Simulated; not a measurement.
**SiGeHO+ (triplet): trial inputs and their diagnosis**

3 inputs are run for SiGeHO+ (triplet) as typed; the log has to tell whether the result can be used and what must change.

The runs use an electronic-structure code, Gaussian basis; the settings change from run to run.

20 further runs of the same task are left out: 8 that didn't finish, 12 set aside as unsound or not needed. Runs told in other sessions of the task aren't counted.

## Step 1: What is computed

The geometry is a PBE0/def2-TZVP stationary point (not a proven minimum) of the parent state, kept for this charge and spin. No spin-orbit coupling is included. The filled d shell of Ge may be among the frozen orbitals whatever the setting's name suggests.

4 atoms, charge 1, spin multiplicity 3.

Atoms are counted from 1 here; the program's logs count them from 0.

Bond lengths: O1–Ge2 2.096 Å, O1–Si3 1.804 Å, O1–H4 0.961 Å, Ge2–Si3 2.348 Å. Angles: Ge2–O1–Si3 73.6°, Ge2–O1–H4 126.9°, Si3–O1–H4 121.7°, O1–Ge2–Si3 47.5°, O1–Si3–Ge2 58.9°.

As a file:

```xyz
4

O     0.0937   -1.1383    0.9217
Ge   -0.0082    0.0558   -0.7974
Si   -0.0128    0.5688    1.4942
H    -0.5403   -1.8047    1.1997
```

## Step 2: Try 1

Input file in.yaml:

```yaml
crystal:
  periodic: [false, false, false]
  atoms:
    - {symbol: O, position_ang: [0.093715, -1.138331, 0.921655]}
    - {symbol: Ge, position_ang: [-0.008184, 0.055836, -0.797363]}
    - {symbol: Si, position_ang: [-0.012828, 0.568824, 1.494196]}
    - {symbol: H, position_ang: [-0.540319, -1.804678, 1.199745]}
basis:
  gaussian: {orbitals: cc-pVDZ, fitting: {mean_field: def2-universal-jkfit}}
total_charge: 1
magnetization: {spin_polarized: false, initial_magnetization: 2}
correlation: {active_space: {window: {electrons: 4, orbitals: 4}, states: [{multiplicity: 3, irrep: Sigma, weights: [1]}]}}
```

Launch:

```console
$ dft run in.yaml --threads 1 --pin off --events-out ev --progress --plain --max-ram 2393MiB
```

The log of the run:

```text
Functional definition: HF
  name "HF"
  cite "Fock, Z. Phys. 61, 126 (1930) doi:10.1007/BF01340294"
  parent pbe
  exchange = exact_x
  correlation = 0
489 factors; integrals over basis functions are off by at most 1.9e-1 eV
mean field evaluation 1: about -66372.6010 eV, gradient 6.0e1 eV
mean field evaluation 2: about -66372.3504 eV, gradient 5.8e1 eV
mean field evaluation 4: about -66379.9775 eV, gradient 1.0e0 eV
mean field evaluation 8: about -66380.0062 eV, gradient 5.0e-4 eV
mean field evaluation 16: about -66379.9808 eV, gradient 8.2e-1 eV
mean field -66380.00616086 eV, -2439.4202324274 hartree, gradient 1.5e-6 eV, S^2 2.000000; 2 other end points of the search recorded, 0 dependent functions left out
reference -66380.00616086 eV, -2439.4202324274 hartree; 28, 26 occupied and 36, 38 virtual orbitals, 489 factors
Error: the irrep Sigma is not accepted for these orbitals, which take A, or 1 to 1
```

It took 2.2 s on 1 thread of Arm Neoverse V1, shared host.

Diagnosis: The run stopped with an error. The symmetry label isn't among those of the (sub)group in which the program labels its orbitals. Fix: name an irrep that the log lists.

## Step 3: Try 2

Input file in.yaml:

```yaml
crystal:
  periodic: [false, false, false]
  atoms:
    - {symbol: O, position_ang: [0.093715, -1.138331, 0.921655]}
    - {symbol: Ge, position_ang: [-0.008184, 0.055836, -0.797363]}
    - {symbol: Si, position_ang: [-0.012828, 0.568824, 1.494196]}
    - {symbol: H, position_ang: [-0.540319, -1.804678, 1.199745]}
basis:
  gaussian: {orbitals: cc-pVDZ, fitting: {mean_field: def2-universal-jkfit}}
total_charge: 1
magnetization: {spin_polarized: false, initial_magnetization: 2}
correlation: {method: ccsd_t, frozen_orbitals: {O: 0}}
accuracy: high
output: {forces: true}
```

The command is unchanged.

The log of the run:

```text
Functional definition: HF
  name "HF"
  cite "Fock, Z. Phys. 61, 126 (1930) doi:10.1007/BF01340294"
  parent pbe
  exchange = exact_x
  correlation = 0
Error: "frozen_orbitals" has no count for Ge
```

Run time: 0.03 s. Hardware: 1 thread of Arm Neoverse V1, shared host.

**Diagnosis.** The run was refused. The frozen-orbital counts are incomplete or too large. To mend it, leave frozen_orbitals out, or give each element a count that its core has.

## Step 4: Try 3

Input file in.yaml:

```yaml
crystal:
  periodic: [false, false, false]
  atoms:
    - {symbol: O, position_ang: [0.177093, -2.151104, 1.741651]}
    - {symbol: Ge, position_ang: [-0.015465, 0.105513, -1.506777]}
    - {symbol: Si, position_ang: [-0.024241, 1.074907, 2.823582]}
    - {symbol: H, position_ang: [-1.021041, -3.410300, 2.267158]}
basis:
  gaussian: {orbitals: cc-pVDZ}
total_charge: 1
magnetization: {spin_polarized: true, initial_magnetization: 2}
hamiltonian: {xc: hf}
output: {forces: true, orbitals: {seedname: orbitals}}
```

The command is unchanged.

The log of the run:

```text
Functional definition: HF
  name "HF"
  cite "Fock, Z. Phys. 61, 126 (1930) doi:10.1007/BF01340294"
  parent pbe
  exchange = exact_x
  correlation = 0
689 factors; integrals over basis functions are off by at most 1.2e-3 eV
mean field evaluation 1: about -66338.5837 eV, gradient 6.2e1 eV
mean field evaluation 2: about -66338.5927 eV, gradient 6.2e1 eV
mean field evaluation 4: about -66348.0877 eV, gradient 3.8e1 eV
mean field evaluation 8: about -66348.0879 eV, gradient 3.8e1 eV
mean field evaluation 16: about -66372.0416 eV, gradient 6.1e-1 eV
mean field evaluation 32: about -66372.3150 eV, gradient 1.6e-2 eV
mean field evaluation 64: about -66373.0729 eV, gradient 1.5e0 eV
mean field evaluation 96: about -66373.3956 eV, gradient 1.9e-7 eV
mean field evaluation 128: about -66373.5530 eV, gradient 7.3e-6 eV
mean field evaluation 160: about -66370.4073 eV, gradient 1.6e1 eV
mean field evaluation 192: about -66373.5339 eV, gradient 5.8e-2 eV
mean field evaluation 224: about -66373.5081 eV, gradient 1.3e-1 eV
mean field evaluation 256: about -66373.4645 eV, gradient 4.6e-1 eV
mean field evaluation 288: about -66373.4807 eV, gradient 2.1e-1 eV
mean field evaluation 320: about -66373.4524 eV, gradient 6.6e-2 eV
mean field evaluation 352: about -66373.5407 eV, gradient 2.8e-2 eV
mean field evaluation 384: about -66373.4260 eV, gradient 1.0e-1 eV
mean field evaluation 416: about -66372.6199 eV, gradient 5.7e0 eV
mean field evaluation 448: about -66372.6989 eV, gradient 2.2e0 eV
mean field evaluation 480: about -66372.5266 eV, gradient 6.6e-1 eV
mean field evaluation 512: about -66369.8182 eV, gradient 1.5e1 eV
mean field evaluation 544: about -66371.9696 eV, gradient 4.6e0 eV
mean field evaluation 576: about -66372.2067 eV, gradient 5.5e-1 eV
mean field evaluation 608: about -66371.7468 eV, gradient 4.1e-1 eV
mean field evaluation 640: about -66371.7538 eV, gradient 3.9e-1 eV
mean field evaluation 672: about -66373.5383 eV, gradient 2.2e-1 eV
mean field evaluation 704: about -66372.3068 eV, gradient 3.3e-2 eV
mean field evaluation 736: about -66367.1275 eV, gradient 1.6e1 eV
mean field evaluation 768: about -66372.9577 eV, gradient 2.9e-1 eV
mean field evaluation 800: about -66373.4269 eV, gradient 7.1e-2 eV
mean field evaluation 832: about -66365.4502 eV, gradient 2.3e1 eV
mean field evaluation 864: about -66372.5414 eV, gradient 2.4e0 eV
mean field evaluation 896: about -66371.2826 eV, gradient 6.8e0 eV
mean field evaluation 928: about -66372.8487 eV, gradient 5.9e-9 eV
mean field evaluation 960: about -66370.2068 eV, gradient 6.0e0 eV
mean field -66373.55304336 eV, -2439.1830847334 hartree, gradient 1.9e-8 eV, S^2 3.841704; 9 other end points of the search recorded, 0 dependent functions left out
the calculation of the forces begins
reference -66373.55304336 eV, -2439.1830847334 hartree; 28, 26 occupied and 36, 38 virtual orbitals, 689 factors
Total energy: -66373.55304336 eV, -2439.1830847334 hartree
Atom 0 at     0.177093    -2.151104     1.741651 Å, force    -0.361421    -0.247586     0.173277 eV/Å
Atom 1 at    -0.015465     0.105513    -1.506777 Å, force     0.004531     0.123605     0.542169 eV/Å
Atom 2 at    -0.024241     1.074907     2.823582 Å, force     0.002895    -0.254653    -0.580223 eV/Å
Atom 3 at    -1.021041    -3.410300     2.267158 Å, force     0.353995     0.378634    -0.135224 eV/Å
Dipole moment:    -0.080021     0.403952     0.191092 e Å
```

Wall time 64 s (1 thread of Arm Neoverse V1, shared host).

Diagnosis: The run converged, which proves nothing about the input. The coordinates are scaled by the bohr-ångström factor. The shortest distance is 1.82 Å, against 0.96 Å in the geometry of step 1. Its energy belongs to another geometry. Fix: restore the coordinates in ångström.

## Step 5: Summary

```
try                    level                ended                                                                                            cause    time
  1      CASSCF(4,4)/cc-pVDZ  stopped by an error  the symmetry label isn't among those of the (sub)group in which the program labels its orbitals   2.2 s
  2  CCSD(T) on ROHF/cc-pVDZ              refused                                            the frozen-orbital counts are incomplete or too large  0.03 s
  3         HF (UHF)/cc-pVDZ            converged                                           the coordinates are scaled by the bohr-ångström factor    64 s
```

1 stopped by an error, 1 refused, 1 converged. The input that converges on a wrong geometry or spin is the dangerous one: no error points at it, so geometry and ⟨S²⟩ have to be checked.
